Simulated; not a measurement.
# NH2Br (triplet): one geometry, many settings at distance Br1–H2 along a hydrogen transfer = 1.937 Å, part 2 of 2

Gaussian basis; the settings change from run to run. Earlier steps stand in the parts before.

## 7. BCCD(T)/def2-SVP

The input, in.yaml:

```yaml
crystal:
  periodic: [false, false, false]
  atoms:
    - {symbol: Br, position_ang: [-2.143520, 0.251057, 0.000000]}
    - {symbol: H, position_ang: [-0.206520, 0.251057, 0.000000]}
    - {symbol: N, position_ang: [1.040480, 0.251057, 0.000000]}
    - {symbol: H, position_ang: [1.309561, -0.753170, 0.000000]}
basis:
  gaussian: {orbitals: def2-SVP}
magnetization: {spin_polarized: false, initial_magnetization: 2}
hamiltonian: {xc: {name: PBE}}
correlation: {method: bccd_t, electrons: outside_noble_gas}
accuracy: high
scf: {lower_state_search: off}
output: {forces: true}
```

On the command line:

```
$ dft run in.yaml --threads 1 --pin off --events-out ev --progress --plain --max-ram 2393MiB
```

Output:

```text
Functional definition: PBE
  name "PBE"
  cite "Perdew, Burke & Ernzerhof, Phys. Rev. Lett. 77, 3865 (1996) doi:10.1103/PhysRevLett.77.3865"
  parent pbe
  parameter kappa = 0.804
  parameter beta = 0.06672455060314922
  exchange = pbe_x(kappa = kappa, mu = beta*pi^2/3)
  correlation = pbe_c(beta = beta)
these checks for a lower state are left out or cut short: starts, cluster_reference, orbital_swaps, neighbouring_geometries, increment
1006 factors; integrals over basis functions are off by at most 6.1e-9 eV
mean field evaluation 1: about -71517.0437 eV, gradient 8.3e1 eV
mean field evaluation 2: about -71517.0415 eV, gradient 8.3e1 eV
mean field evaluation 4: about -71537.7721 eV, gradient 3.7e1 eV
mean field evaluation 8: about -71526.2104 eV, gradient 5.7e1 eV
mean field evaluation 16: about -71543.2485 eV, gradient 8.3e-2 eV
mean field -71543.24871604 eV, -2629.1658965589 hartree, gradient 2.1e-8 eV, S^2 2.000000; 0 other end points of the search recorded, 0 dependent functions left out
15 core orbitals not correlated: weight in the atoms' cores, before any rotation towards them, 1.000 or more for the frozen orbitals, at most 0.000 for the correlated occupied ones
reference -71498.45250378 eV, -2627.5196661223 hartree; 8, 6 occupied and 33, 35 virtual orbitals, 1006 factors
second order -7.65758204 eV of doubles, -0.56243732 eV of singles
cycle   1  -8.52371005 eV  change   -4.0e-1 eV  update   7.2e-2
cycle   2  -8.69230944 eV  change   -1.7e-1 eV  update   4.2e-2
cycle   3  -8.80763976 eV  change   -1.2e-1 eV  update   2.2e-2
cycle   4  -8.81722393 eV  change   -9.6e-3 eV  update   1.4e-2
cycle   5  -8.81927863 eV  change   -2.1e-3 eV  update   1.0e-2
cycle   6  -8.81624711 eV  change    3.0e-3 eV  update   5.2e-3
cycle   7  -8.81968352 eV  change   -3.4e-3 eV  update   3.7e-3
cycle   8  -8.82008352 eV  change   -4.0e-4 eV  update   2.7e-3
cycle   9  -8.82091320 eV  change   -8.3e-4 eV  update   2.2e-3
cycle  10  -8.82101424 eV  change   -1.0e-4 eV  update   1.8e-3
cycle  11  -8.82087323 eV  change    1.4e-4 eV  update   1.3e-3
cycle  12  -8.82109821 eV  change   -2.2e-4 eV  update   7.0e-4
cycle  13  -8.82112161 eV  change   -2.3e-5 eV  update   3.1e-4
cycle  14  -8.82102697 eV  change    9.5e-5 eV  update   1.5e-4
cycle  15  -8.82086604 eV  change    1.6e-4 eV  update   8.8e-5
cycle  16  -8.82090693 eV  change   -4.1e-5 eV  update   3.4e-5
cycle  17  -8.82090931 eV  change   -2.4e-6 eV  update   1.8e-5
cycle  18  -8.82090087 eV  change    8.4e-6 eV  update   7.6e-6
cycle  19  -8.82089929 eV  change    1.6e-6 eV  update   3.9e-6
cycle  20  -8.82089833 eV  change    9.6e-7 eV  update   1.4e-6
cycle  21  -8.82089900 eV  change   -6.7e-7 eV  update   5.9e-7
cycle  22  -8.82089910 eV  change   -1.0e-7 eV  update   2.8e-7
cycle  23  -8.82089899 eV  change    1.1e-7 eV  update   1.2e-7
cycle  24  -8.82089900 eV  change   -9.6e-9 eV  update   4.4e-8
cycle  25  -8.82089899 eV  change    1.0e-8 eV  update   2.9e-8
cycle  26  -8.82089889 eV  change    9.7e-8 eV  update   7.5e-8
cycle  27  -8.82089887 eV  change    2.0e-8 eV  update   2.6e-8
cycle  28  -8.82089886 eV  change    1.5e-8 eV  update   9.0e-9
cycle  29  -8.82089886 eV  change    1.5e-9 eV  update   4.3e-9
cycle  30  -8.82089886 eV  change    1.3e-9 eV  update   2.3e-9
cycle  31  -8.82089886 eV  change   8.6e-10 eV  update   1.3e-9
perturbative correction -0.18272451 eV, -0.0067150018 hartree
WARN: these amplitudes may be one of several solutions (largest doubles amplitude 0.07, level shift 0.44 eV)
the calculation of the forces begins
Total energy: -71507.45612715 eV, -2627.8505431780 hartree
Atom 0 at    -2.143520     0.251057     0.000000 Å, force     0.435814    -0.097305     0.000000 eV/Å
Atom 1 at    -0.206520     0.251057     0.000000 Å, force     2.297748    -0.037219    -0.000000 eV/Å
Atom 2 at     1.040480     0.251057     0.000000 Å, force    -2.421264     0.292892     0.000000 eV/Å
Atom 3 at     1.309561    -0.753170     0.000000 Å, force    -0.312298    -0.158368    -0.000000 eV/Å
Dipole moment:     0.178037    -0.308859    -0.000000 e Å
Checks for a lower state left out: starts, cluster_reference, orbital_swaps, neighbouring_geometries, increment
```

Run time: 35 s. Hardware: 1 thread of Arm Neoverse V1, shared host; peak memory 0.37 GiB.

From the report: correlation -9.0036 eV; largest double amplitude 0.07. The report flags that the cluster equations may have other roots.

## 8. NEVPT2(2,6)/6-31G

The input, in.yaml:

```yaml
crystal:
  periodic: [false, false, false]
  atoms:
    - {symbol: Br, position_ang: [-2.143520, 0.251057, 0.000000]}
    - {symbol: H, position_ang: [-0.206520, 0.251057, 0.000000]}
    - {symbol: N, position_ang: [1.040480, 0.251057, 0.000000]}
    - {symbol: H, position_ang: [1.309561, -0.753170, 0.000000]}
basis:
  gaussian: {orbitals: 6-31G}
magnetization: {spin_polarized: false, initial_magnetization: 2}
correlation: {method: sc_nevpt2, electrons: outside_noble_gas, active_space: {window: {electrons: 2, orbitals: 6}}}
accuracy: high
```

The command is unchanged.

Output:

```text
Functional definition: HF
  name "HF"
  cite "Fock, Z. Phys. 61, 126 (1930) doi:10.1007/BF01340294"
  parent pbe
  exchange = exact_x
  correlation = 0
709 factors; integrals over basis functions are off by at most 9.9e-9 eV
mean field evaluation 1: about -71497.7623 eV, gradient 1.2e1 eV
mean field evaluation 2: about -71497.7643 eV, gradient 1.2e1 eV
mean field evaluation 4: about -71498.4214 eV, gradient 2.3e0 eV
mean field evaluation 8: about -71498.5027 eV, gradient 1.1e0 eV
mean field evaluation 16: about -71498.6473 eV, gradient 3.0e-3 eV
mean field evaluation 32: about -71498.6472 eV, gradient 6.0e-2 eV
mean field evaluation 64: about -71496.4768 eV, gradient 4.7e0 eV
mean field evaluation 96: about -71498.6417 eV, gradient 9.4e-1 eV
mean field evaluation 128: about -71498.3568 eV, gradient 2.6e-4 eV
mean field evaluation 160: about -71498.3805 eV, gradient 9.7e-1 eV
mean field evaluation 192: about -71498.0579 eV, gradient 3.4e0 eV
mean field evaluation 224: about -71498.6473 eV, gradient 2.3e-4 eV
mean field -71498.64731461 eV, -2627.5268252881 hartree, gradient 7.2e-8 eV, S^2 2.000000; 15 other end points of the search recorded, 0 dependent functions left out
reference -71498.64731461 eV, -2627.5268252881 hartree; 23, 21 occupied and 19, 21 virtual orbitals, 709 factors
state -71498.68599457 eV, -2627.5282467504 hartree
state -71498.68599457 eV, -2627.5282467504 hartree; corrected -71502.15643355 eV, -2627.6557830305 hartree
WARN: 2 active orbitals are nearly empty or full. The corrections depend on them more than the energy does, and are more stable in an active space without them
Total energy: -71502.15643355 eV, -2627.6557830305 hartree
```

Run time: 27 s. Hardware: 1 thread of Arm Neoverse V1, shared host.

From the report: 18 determinants; active occupations 1.00, 1.00, 0.00, 0.00, 0.00, 0.00. The report marks this result as in doubt.

## 9. CCSDT on ROHF/cc-pVDZ

Changes to in.yaml since step 8:

```diff
@@ -8,5 +8,5 @@
 basis:
-  gaussian: {orbitals: 6-31G}
+  gaussian: {orbitals: cc-pVDZ}
 magnetization: {spin_polarized: false, initial_magnetization: 2}
-correlation: {method: sc_nevpt2, electrons: outside_noble_gas, active_space: {window: {electrons: 2, orbitals: 6}}}
-accuracy: high
+correlation: {method: ccsdt, electrons: outside_noble_gas}
+scf: {lower_state_search: off}
```

Launched as before.

Output:

```text
Functional definition: HF
  name "HF"
  cite "Fock, Z. Phys. 61, 126 (1930) doi:10.1007/BF01340294"
  parent pbe
  exchange = exact_x
  correlation = 0
these checks for a lower state are left out or cut short: stability, starts, cluster_reference, orbital_swaps, neighbouring_geometries, increment
941 factors; integrals over basis functions are off by at most 2.2e-7 eV
mean field evaluation 1: about -71507.4944 eV, gradient 1.2e1 eV
mean field evaluation 2: about -71507.5100 eV, gradient 1.2e1 eV
mean field evaluation 4: about -71508.1586 eV, gradient 2.2e0 eV
mean field evaluation 8: about -71508.3063 eV, gradient 1.2e0 eV
mean field evaluation 16: about -71508.3859 eV, gradient 2.1e-3 eV
mean field -71508.38586316 eV, -2627.8847103464 hartree, gradient 2.0e-6 eV, S^2 2.000000; 0 other end points of the search recorded, 0 dependent functions left out
15 core orbitals not correlated: weight in the atoms' cores, before any rotation towards them, 1.000 or more for the frozen orbitals, at most 0.000 for the correlated occupied ones
reference -71508.38586316 eV, -2627.8847103464 hartree; 8, 6 occupied and 28, 30 virtual orbitals, 941 factors
second order -6.99049950 eV of doubles, -0.18834109 eV of singles
cycle   1  -7.81605875 eV  change   -6.3e-1 eV  update   7.5e-2
cycle   2  -8.16311362 eV  change   -3.5e-1 eV  update   3.5e-2
cycle   3  -8.30992565 eV  change   -1.5e-1 eV  update   2.9e-2
cycle   4  -8.30218073 eV  change    7.7e-3 eV  update   1.8e-2
cycle   5  -8.31439658 eV  change   -1.2e-2 eV  update   1.3e-2
cycle   6  -8.32334415 eV  change   -8.9e-3 eV  update   6.0e-3
cycle   7  -8.32268311 eV  change    6.6e-4 eV  update   2.9e-3
cycle   8  -8.32467999 eV  change   -2.0e-3 eV  update   1.8e-3
cycle   9  -8.32492354 eV  change   -2.4e-4 eV  update   1.2e-3
cycle  10  -8.32383594 eV  change    1.1e-3 eV  update   1.0e-3
cycle  11  -8.32451312 eV  change   -6.8e-4 eV  update   8.2e-4
cycle  12  -8.32508171 eV  change   -5.7e-4 eV  update   6.0e-4
cycle  13  -8.32523885 eV  change   -1.6e-4 eV  update   4.3e-4
cycle  14  -8.32530384 eV  change   -6.5e-5 eV  update   3.0e-4
cycle  15  -8.32512371 eV  change    1.8e-4 eV  update   2.3e-4
cycle  16  -8.32514040 eV  change   -1.7e-5 eV  update   1.9e-4
cycle  17  -8.32527247 eV  change   -1.3e-4 eV  update   1.3e-4
cycle  18  -8.32527591 eV  change   -3.4e-6 eV  update   7.3e-5
cycle  19  -8.32526352 eV  change    1.2e-5 eV  update   4.2e-5
cycle  20  -8.32522734 eV  change    3.6e-5 eV  update   2.3e-5
cycle  21  -8.32519865 eV  change    2.9e-5 eV  update   1.5e-5
cycle  22  -8.32519560 eV  change    3.1e-6 eV  update   8.3e-6
cycle  23  -8.32519801 eV  change   -2.4e-6 eV  update   5.1e-6
cycle  24  -8.32520225 eV  change   -4.2e-6 eV  update   3.9e-6
cycle  25  -8.32520540 eV  change   -3.1e-6 eV  update   3.1e-6
cycle  26  -8.32520611 eV  change   -7.1e-7 eV  update   2.3e-6
cycle  27  -8.32520551 eV  change    6.1e-7 eV  update   1.8e-6
cycle  28  -8.32520514 eV  change    3.6e-7 eV  update   1.5e-6
Total energy: -71516.71106831 eV, -2628.1906559924 hartree
Checks for a lower state left out: stability, starts, cluster_reference, orbital_swaps, neighbouring_geometries, increment
```

Wall time 25 s (1 thread of Arm Neoverse V1, shared host); peak memory 0.26 GiB.

From the report: correlation -8.3252 eV; T1 0.041; largest double amplitude 0.07.

## 10. The runs in one table

Where basis and cores are those of an earlier UCCSDT(Q)/cc-pVDZ run (-71516.7286 eV), and the state is the same kind, the miss against it is given. † marks a result that the program doubts.

```csv
level,correlated,functions,energy (eV),from UCCSDT(Q) (meV),time
CCSD on UHF/cc-pVDZ,valence,51,-71516.8438,,2.1 s
MP2 on ROHF/cc-pVDZ (relativity set),outside noble gas,51,-72187.2487,,8 s
"CASSCF(6,4)/STO-3G",,25,-70734.3739,,2.6 s
CISD/cc-pVDZ,outside noble gas,51,-71515.8185,910.2,8.5 s
HF/cc-pVDZ,,51,-71508.3858,8342.8,1.7 s
BCCD(T)/def2-SVP (on PBE orbitals) †,outside noble gas,56,-71507.4561,,35 s
"NEVPT2(2,6)/6-31G †",outside noble gas,42,-71502.1564,,27 s
CCSDT on ROHF/cc-pVDZ,outside noble gas,51,-71516.7111,17.6,25 s
```

## 11. Summary of results

This closing draws on all 2 parts.

| quantity | value |
| --- | --- |
| runs | 8 |
| quickest | HF/cc-pVDZ, 1.7 s |
| slowest | BCCD(T)/def2-SVP (on PBE orbitals) †, 35 s |

What this shows: Total energies in different bases, with other cores or another treatment of relativity can't be set against each other. BCCD(T)/def2-SVP (on PBE orbitals) † took 20 times as long as HF/cc-pVDZ; the jobs differ in more than the method. Among the correlated runs with a miss given, it spans +18 to +910 meV. Hartree-Fock, CASSCF and CASCI lack dynamic correlation by design.
